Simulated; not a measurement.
# C on Ti (001), part 2 of 3

This session takes Ti and sets out to compare the adsorption sites of C.

DFT r2SCAN, scalar-relativistic, plane waves, PAW.

## 3. Changing settings: xc_grid 2

Input file input.yaml:

```yaml
crystal:
  lattice:
    - [2.9357969418, 0.0, 0.0]
    - [-1.4678984709, 2.5424747319, 0.0]
    - [0.0, 0.0, 23.6361929095]
  atoms:
    - { symbol: Ti, position: [0.3333333333, 0.6666666667, 0.3596179821] }
    - { symbol: Ti, position: [0.6666666667, 0.3333333333, 0.4512471579] }
    - { symbol: Ti, position: [0.3333333333, 0.6666666667, 0.5497945065] }
    - { symbol: C, position: [0.3333333333, 0.6666666667, 0.633341143] }
basis:
  ecutwfc: 500
  xc_grid: 2
kpoints:
  mp_grid: { grid: [12, 12, 1] }
hamiltonian:
  xc: r2scan
scf:
  occupations: { method: gaussian, width: 0.1 }
output:
  forces: true
  eigenvalues: true
efield:
  axis: 3
  dipole_correction: true
  ramp_width: 0.04
```

Run with:

```console
$ dft run input.yaml --threads 2 --pin off --max-ram 5120MiB --backend cpu --events-out ev --progress --plain --runs-dir out
```

What it wrote (excerpt; [...] marks lines left out):

```text
Warning: RAYON_NUM_THREADS=2 ignored (pool sized by the plan → 2); use --threads N
[...]
Pseudopotentials: kind: paw
Pseudopotential: Ti, paw, valence charge 12, recommended cutoff 500 eV (meta_gga), Ti.paw
Pseudopotential: C, paw, valence charge 4, recommended cutoff 500 eV (meta_gga), C.paw
Functional definition: r2SCAN
[...]
Crystal: 4 atoms, lattice volume = 176.425 Å³
[...]
Work function:   Φ+ = 7.4639 eV   Φ− = 4.6819 eV
Levels:          The Fermi level and band energies are counted from a zero that moves with the ramp; work functions are not
[...]
--- Forces (eV/Å), atoms counted from 1 ---
  atom   1  Ti     0.00000000    -0.00000000    -0.00818308
  atom   2  Ti     0.00000000     0.00000000    -0.02044548
  atom   3  Ti     0.00000000    -0.00000000     0.02513293
  atom   4  C      0.00000000     0.00000000     0.00389057
[...]
--- Band table (eV; the first three rows and the last of 19) ---
[... band rows left out ...]
[...]
```

Wall time 6.8 s (2 threads of Arm Neoverse V2, shared host); peak memory 0.47 GiB.

```tsv
run	ending	energy change	gap (eV)	force (eV/Å)	cycles	time
step 2	converged	0	0.00	0.03	-	44 s
variant	converged	0.0 meV/atom	0.00	0.03	10	6.8 s
```

Changing the numerical grids hardly moves the energy: 0.0 meV/atom.

## 4. C at the hollow (nearest Ti) site

Input file input.yaml:

```yaml
crystal:
  lattice:
    - [2.9357969418, 0.0, 0.0]
    - [-1.4678984709, 2.5424747319, 0.0]
    - [0.0, 0.0, 23.6361929095]
  atoms:
    - { symbol: Ti, position: [0.3333333333, 0.6666666667, 0.3596179821] }
    - { symbol: Ti, position: [0.6666666667, 0.3333333333, 0.4531964186] }
    - { symbol: Ti, position: [0.3333333333, 0.6666666667, 0.5467425955] }
    - { symbol: C, position: [0.0, 0.0, 0.6169738721] }
basis:
  ecutwfc: 500
kpoints:
  mp_grid: { grid: [12, 12, 1] }
hamiltonian:
  xc: r2scan
scf:
  occupations: { method: gaussian, width: 0.1 }
output:
  forces: true
  eigenvalues: true
  write_density: true
  write_potential: true
  elf: true
  volumetric_format: npy
relax:
  adjacent_minimum: "off"
  f_tol: 0.03
  max_steps: 70
  constraints: [{ sites: [0] }]
efield:
  axis: 3
  dipole_correction: true
  ramp_width: 0.04
```

Run with:

```console
$ dft run input.yaml --threads 2 --pin off --max-ram 5120MiB --backend cpu --events-out ev --progress --plain --runs-dir out
```

What it wrote:

```text
Warning: RAYON_NUM_THREADS=2 ignored (pool sized by the plan → 2); use --threads N
Engine: dft, aarch64-unknown-linux-gnu
Pseudopotentials: kind: paw
Pseudopotential: Ti, paw, valence charge 12, recommended cutoff 500 eV (meta_gga), Ti.paw
Pseudopotential: C, paw, valence charge 4, recommended cutoff 500 eV (meta_gga), C.paw
Functional definition: r2SCAN
  parameter k0 = 0.174
  parameter k1 = 0.065
  parameter a1 = 4.9479
  exchange = r2scan_x(k0 = k0, k1 = k1, a1 = a1)
  correlation = r2scan_c
Crystal: 4 atoms, lattice volume = 176.425 Å³
Basis set: ecut = 500 eV, 4539 PW (Γ), exchange–correlation on 96×96×720 points (64 copies of the dense FFT grid, shifted against one another)
Bands: 24, of which v1, the nominal top of the filled ones, is band 20 counted from 1 (19 counted from 0)
Symmetry: 6 space group operations
Space group: P3m1 (ITA 156), of the structure as read, at distance tolerance 5.6e-5 Å
k-points: 19 of 144 (time reversal used)
Non-local potential: Ti, projectors of the file, l = 0: 3, l = 1: 2, l = 2: 3, l = 3: 1
Non-local potential: C, projectors of the file, l = 0: 2, l = 1: 2, l = 2: 1
PAW form: soft (Blöchl's): semilocal exchange-correlation on the pseudo side does not see the compensation charge
PAW frozen core: Ti, regenerated for the run's functional (the file was generated under x = pbe(κ = 0.804, μ = 0.2195149727645171), c = pbe(β = 0.06672455060314922))
PAW frozen core: C, regenerated for the run's functional (the file was generated under x = pbe(κ = 0.804, μ = 0.2195149727645171), c = pbe(β = 0.06672455060314922))
PAW one-centre angular grid: Ti, 590 points (default); XC on 160 Gauss nodes
PAW one-centre angular grid: C, 302 points (default); XC on 239 of its mesh's 2573 points in the sphere
Initial density: superposition of atomic densities (neutral atoms: chi_scale 0, normalization atom), corrected by the library's trained network
Initial wavefunctions: pseudopotential atomic-orbital guess
Functional: x = r2scan, c = r2scan; τ floored in thin density (d = 2e-4 eV/Å³)
SCF iter   1: F=—  HF=-7759.356564 eV  |F-HF|=—  |Δ(HF+E_count)|=         —  Δρ=9.12e-3  dr2=2.58e-1  dr2_τ=3.00e-2  ethr=1.77e-3  p=-0.121 e·Å  D=-1.24e-1 V/Å  ΔV_dip=2.94 eV  dr2_dipole=3.68e-3  V_vac-E_F(+/−)=7.02/4.08 eV  ⟨swp⟩=7.8  Hψ=2307  notcnv=0
efield: sawtooth ramp at fractional position 0.9683 (placed from the atoms, in the widest stretch of the axis that holds none; the zero of the levels goes with the place), width 0.0400; the density the first Hamiltonian is built on has a dipole p = -0.121 e·Å; the dipole correction subtracts the counter field D = -1.24e-1 V/Å, which shifts the + side's vacuum level by +2.94 eV against the − side's; the planar-averaged density in the ramp window peaks in size at 3.4e-5 e/Å³
preconditioner: auto → LDOS  [metal: Δε(μ)=0.009 eV  Ē_g=3.308 eV  σ=0.100 eV  W_gap=0.05  n_scr=16 (ndim 8)  ℏωp=11.2 eV  f_vac=0.587  D(μ)=8.13/eV (n_scr^D=86)  β→1.0]
SCF iter   2: F=—  HF=-7759.413934 eV  |F-HF|=—  |Δ(HF+E_count)|=   5.74e-2  Δρ=6.89e-3  dr2=6.48e-2  dr2_τ=5.48e-3  ethr=6.44e-4  p=-0.100 e·Å  D=-1.03e-1 V/Å  ΔV_dip=2.43 eV  dr2_dipole=2.59e-4  V_vac-E_F(+/−)=6.85/4.42 eV  ⟨swp⟩=2.7  Hψ=1050  notcnv=0  defer=1
SCF iter   3: F=—  HF=-7759.410290 eV  |F-HF|=—  |Δ(HF+E_count)|=   3.64e-3  Δρ=1.64e-3  dr2=9.00e-3  dr2_τ=4.50e-4  ethr=1.62e-4  p=-0.101 e·Å  D=-1.04e-1 V/Å  ΔV_dip=2.46 eV  dr2_dipole=1.96e-3  V_vac-E_F(+/−)=6.86/4.40 eV  ⟨swp⟩=3.3  Hψ=1016  notcnv=0  defer=1
SCF iter   4: F=—  HF=-7759.409830 eV  |F-HF|=—  |Δ(HF+E_count)|=   4.59e-4  Δρ=6.37e-4  dr2=1.03e-3  dr2_τ=1.56e-5  ethr=2.25e-5  p=-0.099 e·Å  D=-1.02e-1 V/Å  ΔV_dip=2.41 eV  dr2_dipole=5.05e-5  V_vac-E_F(+/−)=6.88/4.47 eV  ⟨swp⟩=2.2  Hψ=612  notcnv=0  defer=1
SCF iter   5: F=—  HF=-7759.410045 eV  |F-HF|=—  |Δ(HF+E_count)|=   2.15e-4  Δρ=2.15e-4  dr2=2.21e-4  dr2_τ=4.12e-6  ethr=2.58e-6  p=-0.098 e·Å  D=-1.01e-1 V/Å  ΔV_dip=2.38 eV  dr2_dipole=2.77e-5  V_vac-E_F(+/−)=6.89/4.51 eV  ⟨swp⟩=3.2  Hψ=923  notcnv=0  defer=1
SCF iter   6: F=—  HF=-7759.410073 eV  |F-HF|=—  |Δ(HF+E_count)|=   2.82e-5  Δρ=9.59e-5  dr2=3.18e-5  dr2_τ=5.50e-7  ethr=5.54e-7  p=-0.098 e·Å  D=-1.00e-1 V/Å  ΔV_dip=2.37 eV  dr2_dipole=3.95e-7  V_vac-E_F(+/−)=6.90/4.53 eV  ⟨swp⟩=2.0  Hψ=687  notcnv=0  defer=1
SCF iter   7: F=-7759.410090 eV  HF=-7759.410091 eV  |F-HF|=1.42e-6  |Δ(HF+E_count)|=   1.79e-5  Δρ=3.48e-5  dr2=5.48e-6  dr2_τ=8.51e-8  ethr=5.63e-8  p=-0.098 e·Å  D=-1.00e-1 V/Å  ΔV_dip=2.37 eV  dr2_dipole=2.25e-7  V_vac-E_F(+/−)=6.91/4.54 eV  ⟨swp⟩=17.3  Hψ=4868  notcnv=0
SCF 1 converged in 7 iterations: F = -7759.410090 eV  dr2 = 5.48e-6
relax step   1: F+E_penalty+E_count = -7759.41008971 eV  Δ(F+E_penalty+E_count) = +0.000e0 eV  max|allowed force component| = 3.506e0 eV/Å  Δτ_max = 0.0000 Å  (7 SCF iters, dr2 threshold 2.25e-5 eV, accepted)
[... from here on, the SCF cycles and remarks between the steps are left out ...]
relax step   2: F+E_penalty+E_count = -7760.51591681 eV  Δ(F+E_penalty+E_count) = -1.106e0 eV  max|allowed force component| = 2.907e0 eV/Å  Δτ_max = 0.1950 Å  (11 SCF iters, dr2 threshold 1.00e-4 eV, accepted)
relax step   3: F+E_penalty+E_count = -7761.37802851 eV  Δ(F+E_penalty+E_count) = -8.621e-1 eV  max|allowed force component| = 1.115e0 eV/Å  Δτ_max = 0.1950 Å  (11 SCF iters, dr2 threshold 1.00e-4 eV, accepted)
relax step   4: F+E_penalty+E_count = -7761.40714779 eV  Δ(F+E_penalty+E_count) = -2.912e-2 eV  max|allowed force component| = 8.587e-1 eV/Å  Δτ_max = 0.1923 Å  (9 SCF iters, dr2 threshold 1.00e-4 eV, accepted)
relax step   5: F+E_penalty+E_count = -7761.43849771 eV  Δ(F+E_penalty+E_count) = -3.135e-2 eV  max|allowed force component| = 6.293e-2 eV/Å  Δτ_max = 0.0838 Å  (6 SCF iters, dr2 threshold 1.00e-4 eV, accepted)
relax step   6: F+E_penalty+E_count = -7761.43851235 eV  Δ(F+E_penalty+E_count) = -1.464e-5 eV  max|allowed force component| = 5.917e-2 eV/Å  Δτ_max = 0.0000 Å  (6 SCF iters, accepted)
relax step   7: F+E_penalty+E_count = -7761.43666070 eV  Δ(F+E_penalty+E_count) = +1.852e-3 eV  max|allowed force component| = 1.149e-1 eV/Å  Δτ_max = 0.0556 Å  (10 SCF iters, rejected (line search))
relax step   8: F+E_penalty+E_count = -7761.43886772 eV  Δ(F+E_penalty+E_count) = -3.554e-4 eV  max|allowed force component| = 8.337e-4 eV/Å  Δτ_max = 0.0108 Å  (10 SCF iters, accepted)
iter 1 solved again at ethr=1.62e-11 eV; its pass at ethr=3.10e-3 eV (dr2=6.47e-9 eV) is discarded
SCF iter   1: F=—  HF=-7761.438868 eV  |F-HF|=—  |Δ(HF+E_count)|=         —  Δρ=1.22e-6  dr2=6.70e-9  dr2_τ=1.28e-10  ethr=1.62e-11  p=-0.097 e·Å  D=-9.91e-2 V/Å  ΔV_dip=2.34 eV  dr2_dipole=6.52e-11  V_vac-E_F(+/−)=6.86/4.51 eV  ⟨swp⟩=1.0  Hψ=2643  notcnv=0
efield: sawtooth ramp at fractional position 0.9683 (kept from the solve that this one continues, or follows in the run), width 0.0400; the density the first Hamiltonian is built on has a dipole p = -0.097 e·Å; the dipole correction subtracts the counter field D = -9.91e-2 V/Å, which shifts the + side's vacuum level by +2.34 eV against the − side's; the planar-averaged density in the ramp window peaks in size at 1.4e-6 e/Å³
preconditioner: auto → LDOS  [metal: Δε(μ)=0.011 eV  Ē_g=3.401 eV  σ=0.100 eV  W_gap=0.06  n_scr=16 (ndim 8)  ℏωp=11.2 eV  f_vac=0.602  D(μ)=6.87/eV (n_scr^D=60)  β→1.0]
SCF iter   2: F=-7761.438868 eV  HF=-7761.438868 eV  |F-HF|=2.82e-10  |Δ(HF+E_count)|=   4.19e-9  Δρ=8.64e-7  dr2=1.81e-9  dr2_τ=8.46e-11  ethr=1.62e-11  p=-0.097 e·Å  D=-9.91e-2 V/Å  ΔV_dip=2.34 eV  dr2_dipole=4.18e-11  V_vac-E_F(+/−)=6.86/4.51 eV  ⟨swp⟩=9.2  Hψ=2866  notcnv=0
SCF 9 converged in 2 iterations: F = -7761.438868 eV  dr2 = 1.81e-9
WARN: The output density's exchange-correlation potential varies sharply where the density is thin. Do not read a vacuum level from v_tot or v_xc, or from such a field of the output density. On a cell that repeats whose density bears no net charge and no dipole along the vacuum's axis use v_es (v_loc + v_h of the components); under efield.dipole_correction with no amplitude use v_es + v_field, which holds any external_charges[].barrier, or the levels of the report's work_function block, which leave it out; under a non-zero efield.amplitude the vacuum is tilted and has no level; on a cell that repeats and bears such a dipole with no correction it is tilted too, and efield.dipole_correction with no amplitude gives each side of its ramp a level where efield: is served; in a cell that repeats whose density bears a net charge (total_charge, or a fill off its count) it is curved and has none; of a slab under crystal.periodic whose density bears no net charge use v_es, which has a level on each side, short of where the two are joined; of another it falls or rises all the way out and has none; of a slab beside external_charges read slab_vacuum_level instead, which it has where they leave it neutral. The grid or the basis barely resolves most such structure, and the values can differ between equally converged runs; as a rule a tighter scf.convergence.dr2_threshold does not remove it. Where the density itself ripples (under the LDA too) a higher basis.ecutwfc lessens it. The files hold the spikes' plane waves up to the density's cutoff. Files: v_tot_of_output_density and the like, and their columns of v_z.tsv (output.write_potential); v_xc_of_output_density and the like, and their columns of v_comp_z.tsv (output.write_potential_components). Measured: with its Gaussian average of σ = 0.25 Å subtracted twice, the exchange-correlation potential is over 0.1 eV at 4340 of the grid points where the equally averaged density (valence and model cores) is under 1e-3 e/Å³, and 0.463 eV at the most among them, at an averaged density of 3.6e-9 e/Å³. The input density's (outcome.potential() and, of a run that writes arrays, v_tot and v_xc) is over 0.1 eV, so measured, at 19 points of its own thin density, 0.231 eV at the most. See output.write_potential in the manual, Limitations
SCF converged after 2 iterations
Free energy (F): -7761.438868 eV
Harris-Foulkes:  -7761.438868 eV  (|F-HF|=2.82e-10)
Internal energy: -7761.404539 eV  (E = F + TS)
E sigma→0 (E₀):  -7761.421703 eV
Entropy (-TS):   -0.034329 eV (-8.582 meV/atom)
Fermi energy:    0.383695 eV
Dipole field:    D = -0.099074 V/Å  (p = -0.096596 e·Å, saw-weighted, corrected)
Work function:   Φ+ = 6.8563 eV   Φ− = 4.5146 eV
Levels:          The Fermi level and band energies are counted from a zero that moves with the ramp; work functions are not
--- Per-component energies (eV) ---
  E_band       = -985.105076
  E_kinetic    = 911.311999
  E_local      = -38537.357771  (includes V_loc(G=0)·N_el)
  E_nonlocal   = 51.372629
  E_hartree    = 18786.292189
  E_xc         = -325.513753
  E_vxc        = -463.656924  (∫ρ·V_xc dr)
  E_paw        = -3272.232836  (= ΣΔE_a)
  E_vpaw       = -549.171934  (= ΣTr[D̂ρ^β])
  E_aug_tail   = 0.000280  (compensation charges beyond the density's cutoff)
  E_vtau       = 31.398469  (kinetic-family band-sum trace: ∫τ·v_τ [+ j·A + Jᵃ·Aᵃ] dr)
  E_efield     = 0.004785  (sawtooth field / dipole correction)
  E_vefield    = -1.587747  (∫n·V_field dr)
  E_ewald      = 14625.503084
  E_core_change = -0.785145  (= ΣΔE_core)
  E_smearing   = -0.034329  (= −TS)
  E_closure    = -0.000000  (closes the sum)
  Σ components = -7761.438868   (vs F -7761.438868, Δ=0.00e0)
--- Forces (eV/Å), atoms counted from 1 ---
  atom   1  Ti     0.00000000    -0.00000000     0.00181615
  atom   2  Ti     0.00000000     0.00000000    -0.00045922
  atom   3  Ti     0.00000000     0.00000000    -0.00081925
  atom   4  C      0.00000000    -0.00000000    -0.00046901
  max |Σ_I F_I| component: 6.87e-5 eV/Å
--- Band table (eV; the first three rows and the last of 19) ---
  k-point 0: bands = ["-58.8945", "-58.6886", "-57.1074", "-34.3285", "-33.8023", "-33.8023", "-33.7530", "-33.6143", "-33.6143", "-32.4449", "-32.1338", "-32.1338", "-9.9367", "-5.2524", "-3.3344", "-2.3109", "-1.0437", "-1.0437", "-0.2626", "0.4605", "1.1484", "1.1484", "1.3474", "1.3474"]
  k-point 1: bands = ["-58.8881", "-58.6848", "-57.1012", "-34.3193", "-33.8549", "-33.8115", "-33.7385", "-33.6421", "-33.6202", "-32.4394", "-32.1788", "-32.1440", "-9.8132", "-5.0602", "-3.1771", "-2.1920", "-1.2551", "-0.9509", "-0.1960", "0.4091", "1.0543", "1.2656", "1.3222", "1.4466"]
  k-point 2: bands = ["-58.8706", "-58.6747", "-57.0842", "-34.2956", "-33.9606", "-33.8363", "-33.7542", "-33.6979", "-33.6366", "-32.4272", "-32.2974", "-32.1718", "-9.4792", "-4.5174", "-2.7744", "-1.9511", "-1.5130", "-0.7061", "-0.1953", "0.1565", "0.7778", "1.2634", "1.5078", "1.5248"]
  k-point 18: bands = ["-58.7839", "-58.6282", "-57.0024", "-34.2259", "-34.1949", "-34.1783", "-33.9067", "-33.8169", "-33.7734", "-32.6503", "-32.5372", "-32.3329", "-8.0119", "-1.9425", "-1.3335", "-0.7957", "-0.7747", "-0.5741", "0.0466", "0.4504", "0.6327", "0.9188", "1.0361", "1.1450"]
--- Relaxed structure (8 steps of the walk, 7 accepted, 0 SCFs on fresh bases) ---
  F+E_penalty+E_count = -7761.43886772 eV   max|allowed force component| = 8.337e-4 eV/Å
  atoms:
    - { symbol: Ti, position: [0.3333333333333333, 0.6666666666666666, 0.3596179821] }
    - { symbol: Ti, position: [0.6666666666666667, 0.3333333333333333, 0.4497664720939452] }
    - { symbol: Ti, position: [0.3333333333333333, 0.6666666666666666, 0.5623787547738979] }
    - { symbol: C, position: [-3.032093898584599e-17, -2.3129646347434483e-17, 0.597142858693799] }
```

It took 82 s on 2 threads of Arm Neoverse V2, shared host; peak memory 0.86 GiB.

The steps of the relaxation:

| step | E - E(step 1) (eV/cell) | largest force component (eV/Å) |
| --- | --- | --- |
| 1 | 0.0000 | 3.5063 |
| 2 | -1.1058 | 2.9073 |
| 3 | -1.9679 | 1.1151 |
| 4 | -1.9971 | 0.8587 |
| 5 | -2.0284 | 0.0629 |
| 6 | -2.0284 | 0.0592 |
| 7 | -2.0266 | 0.1149 |
| 8 | -2.0288 | 0.0008 |

Step 1 is the start. Step 7 was tried and not accepted.

This gives work function 6.86 eV (top face), 4.51 eV (bottom face); dipole along +c -0.097 e·Å per cell.

Density in a lattice plane of the grid's cell (edges 2.94 and 23.64 Å, at 0.667 of the third edge), which holds Ti.

Ten even steps from '0' (0.00 e/Å³) to '9' (9.26 e/Å³):
```
000000
000000
000000
000000
000000
000000
000000
000000
049400
000000
000000
000000
049400
000000
000000
000000
000000
000000
000000
000000
```
Columns run along the first of these edges and rows up along the second, over one cell in 6 and 20 even steps from the bottom left corner. Atoms in the plane (fractional): Ti at (0.33, 0.36), Ti at (0.33, 0.56).

ELF in the same plane.

Ten even steps from '0' (0.00) to '9' (0.83):
```
000000
000000
000000
000000
000000
000000
200024
712179
172713
455543
148413
323234
171712
300036
100011
000000
000000
000000
000000
000000
```
Columns run along the first of these edges and rows up along the second, over one cell in 6 and 20 even steps from the bottom left corner. Atoms in the plane (fractional): Ti at (0.33, 0.36), Ti at (0.33, 0.56).

Both are smooth fields of the valence electrons: close to the nuclei they are not physical.

Outside the cores ELF peaks at 0.85 beside C, off the lines to its neighbours, 0.7 Å from C; 0.79 between the atoms, 1.6 Å from Ti; 0.71 outside the outer layer, 2.0 Å from Ti.

(Continued in part 3 of 3.)
